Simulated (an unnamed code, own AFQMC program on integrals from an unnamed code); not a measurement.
**C2H6Ge (singlet): quantum Monte Carlo beside coupled cluster as a fragment species, def2-TZVP**

How near does AFQMC come to the top of the ladder for C2H6Ge (singlet)?

Computed with the unnamed code, Gaussian basis, and an in-house AFQMC program on its integrals; all values are calculated. Level: def2-TZVP, frozen cores.

The runs, in order: PBE (unrestricted); CCSD(T) on RHF; r2SCAN (unrestricted); PBE0 (unrestricted); B3LYP (unrestricted); wB97M-V (unrestricted); B2PLYP (unrestricted); Phaseless AFQMC, CISD trial on RHF; UHF; CCSD(T) on UHF; Phaseless AFQMC, CISD trial on UHF.

## 1. The system

The geometry is a PBE0/def2-SVP stationary point (not a proven minimum). No spin-orbit coupling is included. The filled d shell of Ge may be among the frozen orbitals whatever the setting's name suggests; the logs give the count.

9 atoms, charge 0, spin multiplicity 1.

Atoms are counted from 1 here; the program's logs count them from 0.

Bond lengths: C1–Ge2 1.771 Å, C1–H4 1.093 Å, C1–H5 1.093 Å, Ge2–C3 1.942 Å, Ge2–H6 1.534 Å, C3–H7 1.099 Å, C3–H8 1.100 Å, C3–H9 1.100 Å. Angles: Ge2–C1–H4 121.4°, Ge2–C1–H5 121.6°, H4–C1–H5 117.0°, C1–Ge2–C3 124.1°, C1–Ge2–H6 121.1°, C3–Ge2–H6 114.7°, Ge2–C3–H7 109.7°, Ge2–C3–H8 110.5°, Ge2–C3–H9 110.5°, H7–C3–H8 109.0°, H7–C3–H9 109.0°, H8–C3–H9 108.2°.

## 2. PBE (unrestricted)

Contents of in.yaml:

```yaml
crystal:
  periodic: [false, false, false]
  atoms:
    - {symbol: C, position_ang: [-1.157326, 1.275865, -0.493812]}
    - {symbol: Ge, position_ang: [0.329096, 0.312717, -0.466940]}
    - {symbol: C, position_ang: [0.884031, -0.793106, 1.029468]}
    - {symbol: H, position_ang: [-1.425894, 1.883850, -1.360907]}
    - {symbol: H, position_ang: [-1.846834, 1.289225, 0.354083]}
    - {symbol: H, position_ang: [1.287892, 0.300427, -1.663866]}
    - {symbol: H, position_ang: [0.142102, -0.723687, 1.836802]}
    - {symbol: H, position_ang: [1.860392, -0.461211, 1.411944]}
    - {symbol: H, position_ang: [0.976440, -1.843979, 0.718429]}
basis:
  gaussian: {orbitals: def2-TZVP}
magnetization: {spin_polarized: true, initial_magnetization: 0}
hamiltonian: {xc: {name: PBE}}
output: {orbitals: {seedname: orbitals}}
```

Launch:

```sh
$ dft run in.yaml --threads 1 --pin off --events-out ev --progress --plain --max-ram 8192MiB --backend cpu
```

The log of the run:

```text
Functional definition: PBE
  name "PBE"
  cite "Perdew, Burke & Ernzerhof, Phys. Rev. Lett. 77, 3865 (1996) doi:10.1103/PhysRevLett.77.3865"
  parent pbe
  parameter kappa = 0.804
  parameter beta = 0.06672455060314922
  exchange = pbe_x(kappa = kappa, mu = beta*pi^2/3)
  correlation = pbe_c(beta = beta)
982 factors; their error is unknown
mean field evaluation 1: about -58657.2758 eV, gradient 6.7e1 eV
mean field evaluation 2: about -58609.9238 eV, gradient 1.0e2 eV
mean field evaluation 4: about -58675.4076 eV, gradient 2.0e1 eV
mean field evaluation 8: about -58677.8006 eV, gradient 8.2e-2 eV
mean field evaluation 16: about -58677.7740 eV, gradient 8.0e-5 eV
mean field -58677.77401401 eV, -2156.3684217910 hartree, gradient 1.1e-5 eV, S^2 0.000000; 0 other end points of the search recorded, 0 dependent functions left out
reference -58677.77405238 eV, -2156.3684232010 hartree; 25, 25 occupied and 121, 121 virtual orbitals, 982 factors
Total energy: -58677.77405238 eV, -2156.3684232010 hartree
```

Run time: 4.2 s. Hardware: 1 thread of AMD EPYC 7R13 (Zen 3), shared host; peak memory 4.4 GiB.

From the report: ⟨S²⟩ of the determinant 0.000 (pure singlet: 0.00).

## 3. CCSD(T) on RHF

Edit in.yaml of step 2 so:

```diff
@@ -14,4 +14,3 @@
   gaussian: {orbitals: def2-TZVP}
-magnetization: {spin_polarized: true, initial_magnetization: 0}
-hamiltonian: {xc: {name: PBE}}
-output: {orbitals: {seedname: orbitals}}
+magnetization: {spin_polarized: false}
+correlation: {method: ccsd_t, electrons: outside_noble_gas, hamiltonian_folder: ham}
```

Launch:

```sh
$ dft run in.yaml --threads 1 --pin off --events-out ev --progress --plain --max-ram 24576MiB --backend cuda --devices 0, --max-vram 18GiB
```

The log of the run, cut to the lines that bear on the results:

```text
Functional definition: HF
  name "HF"
  cite "Fock, Z. Phys. 61, 126 (1930) doi:10.1007/BF01340294"
  parent pbe
[...]
1019 factors; integrals over basis functions are off by at most 1.2e-3 eV
[...]
mean field -58628.59843723 eV, -2154.5612526770 hartree, gradient 3.0e-6 eV, S^2 0.000000; 0 other end points of the search recorded, 0 dependent functions left out; unrestricted orbitals would lower it
16 core orbitals not correlated: weight in the atoms' cores, before any rotation towards them, 0.999 or more for the frozen orbitals, at most 0.001 for the correlated occupied ones
reference -58628.59843723 eV, -2154.5612526770 hartree; 9, 9 occupied and 121, 121 virtual orbitals, 1019 factors
second order -12.29683584 eV of doubles, -0.00000000 eV of singles
cycle   1  -12.92213775 eV  change   -6.3e-1 eV  update   8.6e-2
[...]
cycle  10  -13.37436976 eV  change    6.9e-6 eV  update   6.2e-6
perturbative correction -0.57396151 eV, -0.0210926963 hartree
Total energy: -58642.54676850 eV, -2155.0738443964 hartree
```

Run time: 9 s. Hardware: 1 × NVIDIA H100 80GB HBM3 with 1 thread of AMD EPYC 7R13 (Zen 3), shared host; peak host memory 4.4 GiB.

From the report: correlation -13.9483 eV; T1 0.013; largest double amplitude 0.13.

This run also writes the integrals to the folder ham.

## 4. r2SCAN (unrestricted)

Edit in.yaml of step 3 so:

```diff
@@ -14,3 +14,3 @@
   gaussian: {orbitals: def2-TZVP}
-magnetization: {spin_polarized: false}
-correlation: {method: ccsd_t, electrons: outside_noble_gas, hamiltonian_folder: ham}
+magnetization: {spin_polarized: true, initial_magnetization: 0}
+hamiltonian: {xc: {name: r2SCAN}}
```

Launch:

```sh
$ dft run in.yaml --threads 1 --pin off --events-out ev --progress --plain --max-ram 8192MiB --backend cpu
```

The log of the run:

```text
Functional definition: r2SCAN
  name "r2SCAN"
  cite "Furness, Kaplan, Ning, Perdew & Sun, J. Phys. Chem. Lett. 11, 8208 (2020) doi:10.1021/acs.jpclett.0c02405"
  cite "Furness, Kaplan, Ning, Perdew & Sun, J. Phys. Chem. Lett. 11, 9248 (2020) doi:10.1021/acs.jpclett.0c03077"
  parent r2scan
  parameter k0 = 0.174
  parameter k1 = 0.065
  parameter a1 = 4.9479
  exchange = r2scan_x(k0 = k0, k1 = k1, a1 = a1)
  correlation = r2scan_c
982 factors; their error is unknown
mean field evaluation 1: about -58671.4460 eV, gradient 5.9e1 eV
mean field evaluation 2: about -58639.9058 eV, gradient 8.6e1 eV
mean field evaluation 4: about -58686.9395 eV, gradient 1.3e1 eV
mean field evaluation 8: about -58687.8633 eV, gradient 2.3e-1 eV
mean field evaluation 16: about -58687.8345 eV, gradient 1.9e-4 eV
mean field -58687.83453778 eV, -2156.7381392204 hartree, gradient 1.5e-5 eV, S^2 0.000000; 1 other end points of the search recorded, 0 dependent functions left out
reference -58687.83455055 eV, -2156.7381396898 hartree; 25, 25 occupied and 121, 121 virtual orbitals, 982 factors
Total energy: -58687.83455055 eV, -2156.7381396898 hartree
```

It took 11 s on 1 thread of AMD EPYC 7R13 (Zen 3), shared host; peak memory 4.4 GiB.

From the report: ⟨S²⟩ of the determinant 0.000 (pure singlet: 0.00).

## 5. PBE0 (unrestricted)

Edit in.yaml of step 4 so:

```diff
@@ -15,2 +15,3 @@
 magnetization: {spin_polarized: true, initial_magnetization: 0}
-hamiltonian: {xc: {name: r2SCAN}}
+hamiltonian: {xc: {name: PBE0}}
+output: {orbitals: {seedname: orbitals}}
```

Same command.

The log of the run:

```text
Functional definition: PBE0
  name "PBE0"
  cite "Adamo & Barone, J. Chem. Phys. 110, 6158 (1999) doi:10.1063/1.478522"
  cite "Perdew, Burke & Ernzerhof, Phys. Rev. Lett. 77, 3865 (1996) doi:10.1103/PhysRevLett.77.3865"
  parent pbe
  parameter a = 0.25
  parameter kappa = 0.804
  parameter beta = 0.06672455060314922
  exchange = (1 - a)*pbe_x(kappa = kappa, mu = beta*pi^2/3) + a*exact_x
  correlation = pbe_c(beta = beta)
1025 factors; their error is unknown
mean field evaluation 1: about -58666.7453 eV, gradient 5.2e1 eV
mean field evaluation 2: about -58648.6956 eV, gradient 7.1e1 eV
mean field evaluation 4: about -58679.0927 eV, gradient 6.8e0 eV
mean field evaluation 8: about -58679.3194 eV, gradient 1.3e-1 eV
mean field evaluation 16: about -58679.5805 eV, gradient 6.8e-5 eV
mean field -58679.58049254 eV, -2156.4348086528 hartree, gradient 6.8e-5 eV, S^2 0.000000; 1 other end points of the search recorded, 0 dependent functions left out
reference -58679.58052084 eV, -2156.4348096925 hartree; 25, 25 occupied and 121, 121 virtual orbitals, 1025 factors
Total energy: -58679.58052084 eV, -2156.4348096925 hartree
```

It took 7.5 s on 1 thread of AMD EPYC 7R13 (Zen 3), shared host; peak memory 4.4 GiB.

From the report: ⟨S²⟩ of the determinant 0.000 (pure singlet: 0.00).

## 6. B3LYP (unrestricted)

Edit in.yaml of step 5 so:

```diff
@@ -15,3 +15,2 @@
 magnetization: {spin_polarized: true, initial_magnetization: 0}
-hamiltonian: {xc: {name: PBE0}}
-output: {orbitals: {seedname: orbitals}}
+hamiltonian: {xc: {name: B3LYP}}
```

Same command.

The log of the run, cut to the lines that bear on the results:

```text
Functional definition: B3LYP
  name "B3LYP"
  cite "Stephens, Devlin, Chabalowski & Frisch, J. Phys. Chem. 98, 11623 (1994) doi:10.1021/j100096a001"
  cite "Becke, Phys. Rev. A 38, 3098 (1988) doi:10.1103/PhysRevA.38.3098"
  cite "Lee, Yang & Parr, Phys. Rev. B 37, 785 (1988) doi:10.1103/PhysRevB.37.785"
  cite "Vosko, Wilk & Nusair, Can. J. Phys. 58, 1200 (1980) doi:10.1139/p80-159"
[...]
1013 factors; their error is unknown
[...]
mean field -58690.99068851 eV, -2156.8541256206 hartree, gradient 2.2e-5 eV, S^2 0.000000; 1 other end points of the search recorded, 0 dependent functions left out
reference -58690.99094214 eV, -2156.8541349411 hartree; 25, 25 occupied and 121, 121 virtual orbitals, 1013 factors
Total energy: -58690.99094214 eV, -2156.8541349411 hartree
```

It took 7 s on 1 thread of AMD EPYC 7R13 (Zen 3), shared host; peak memory 4.4 GiB.

From the report: ⟨S²⟩ of the determinant 0.000 (pure singlet: 0.00).

## 7. wB97M-V (unrestricted)

Edit in.yaml of step 6 so:

```diff
@@ -15,2 +15,3 @@
 magnetization: {spin_polarized: true, initial_magnetization: 0}
-hamiltonian: {xc: {name: B3LYP}}
+hamiltonian: {xc: {name: wB97M-V}}
+output: {orbitals: {seedname: orbitals}}
```

The command is unchanged.

The log of the run, cut to the lines that bear on the results:

```text
Functional definition: wB97M-V
  name "wB97M-V"
  cite "Mardirossian & Head-Gordon, J. Chem. Phys. 144, 214110 (2016) doi:10.1063/1.4952647"
  cite "Becke, J. Chem. Phys. 107, 8554 (1997) doi:10.1063/1.475007"
  cite "Vydrov & Van Voorhis, J. Chem. Phys. 133, 244103 (2010) doi:10.1063/1.3521275"
  # Of w^i u^j: cxij and so on, Table III.
[...]
  gx(w, u) = 1 - cx + cx01*u + cx10*w
  gss(w, u) = css00 + css04*u^4 + css10*w + css20*w^2 + css43*w^4*u^3
  gos(w, u) = cos00 + cos10*w + (cos20 + cos21*u)*w^2 + (cos60 + cos61*u)*w^6
[...]
      + integral(e_c_pw_mod_opposite_spin*gos(b97_w_opposite, b97_u_opposite)) + vv10(b, c)
1010 factors; their error is unknown
264 factors; integrals over basis functions are off by at most 1.0e-5 eV
[...]
mean field -58684.79167648 eV, -2156.6263161302 hartree, gradient 6.5e-5 eV, S^2 0.000000; 1 other end points of the search recorded, 0 dependent functions left out
reference -58684.79172125 eV, -2156.6263177754 hartree; 25, 25 occupied and 121, 121 virtual orbitals, 1010 factors
Total energy: -58684.79172125 eV, -2156.6263177754 hartree
```

It took 19 s on 1 thread of AMD EPYC 7R13 (Zen 3), shared host; peak memory 4.4 GiB.

From the report: ⟨S²⟩ of the determinant 0.000 (pure singlet: 0.00).

## 8. B2PLYP (unrestricted)

Edit in.yaml of step 7 so:

```diff
@@ -15,3 +15,3 @@
 magnetization: {spin_polarized: true, initial_magnetization: 0}
-hamiltonian: {xc: {name: wB97M-V}}
-output: {orbitals: {seedname: orbitals}}
+hamiltonian: {xc: {name: B2PLYP}}
+correlation: {electrons: outside_noble_gas}
```

The command is unchanged.

The log of the run, cut to the lines that bear on the results:

```text
Functional definition: B2PLYP
  name "B2PLYP"
  cite "Grimme, J. Chem. Phys. 124, 034108 (2006) doi:10.1063/1.2148954"
  cite "Becke, Phys. Rev. A 38, 3098 (1988) doi:10.1103/PhysRevA.38.3098"
  cite "Lee, Yang & Parr, Phys. Rev. B 37, 785 (1988) doi:10.1103/PhysRevB.37.785"
[...]
1019 factors; integrals over basis functions are off by at most 1.2e-3 eV
[...]
mean field -58671.85208495 eV, -2156.1507949124 hartree, gradient 3.9e-6 eV, S^2 0.000000; 2 other end points of the search recorded, 0 dependent functions left out
16 core orbitals not correlated: weight in the atoms' cores, before any rotation towards them, 0.998 or more for the frozen orbitals, at most 0.001 for the correlated occupied ones
reference -58671.85224502 eV, -2156.1508007945 hartree; 9, 9 occupied and 121, 121 virtual orbitals, 1019 factors
second order -15.20628081 eV of doubles, -0.00000000 eV of singles
Total energy: -58675.95794083 eV, -2156.3016823329 hartree
```

It took 14 s on 1 thread of AMD EPYC 7R13 (Zen 3), shared host; peak memory 4.4 GiB.

From the report: ⟨S²⟩ of the determinant 0.000 (pure singlet: 0.00).

[end of part 1 of 2]
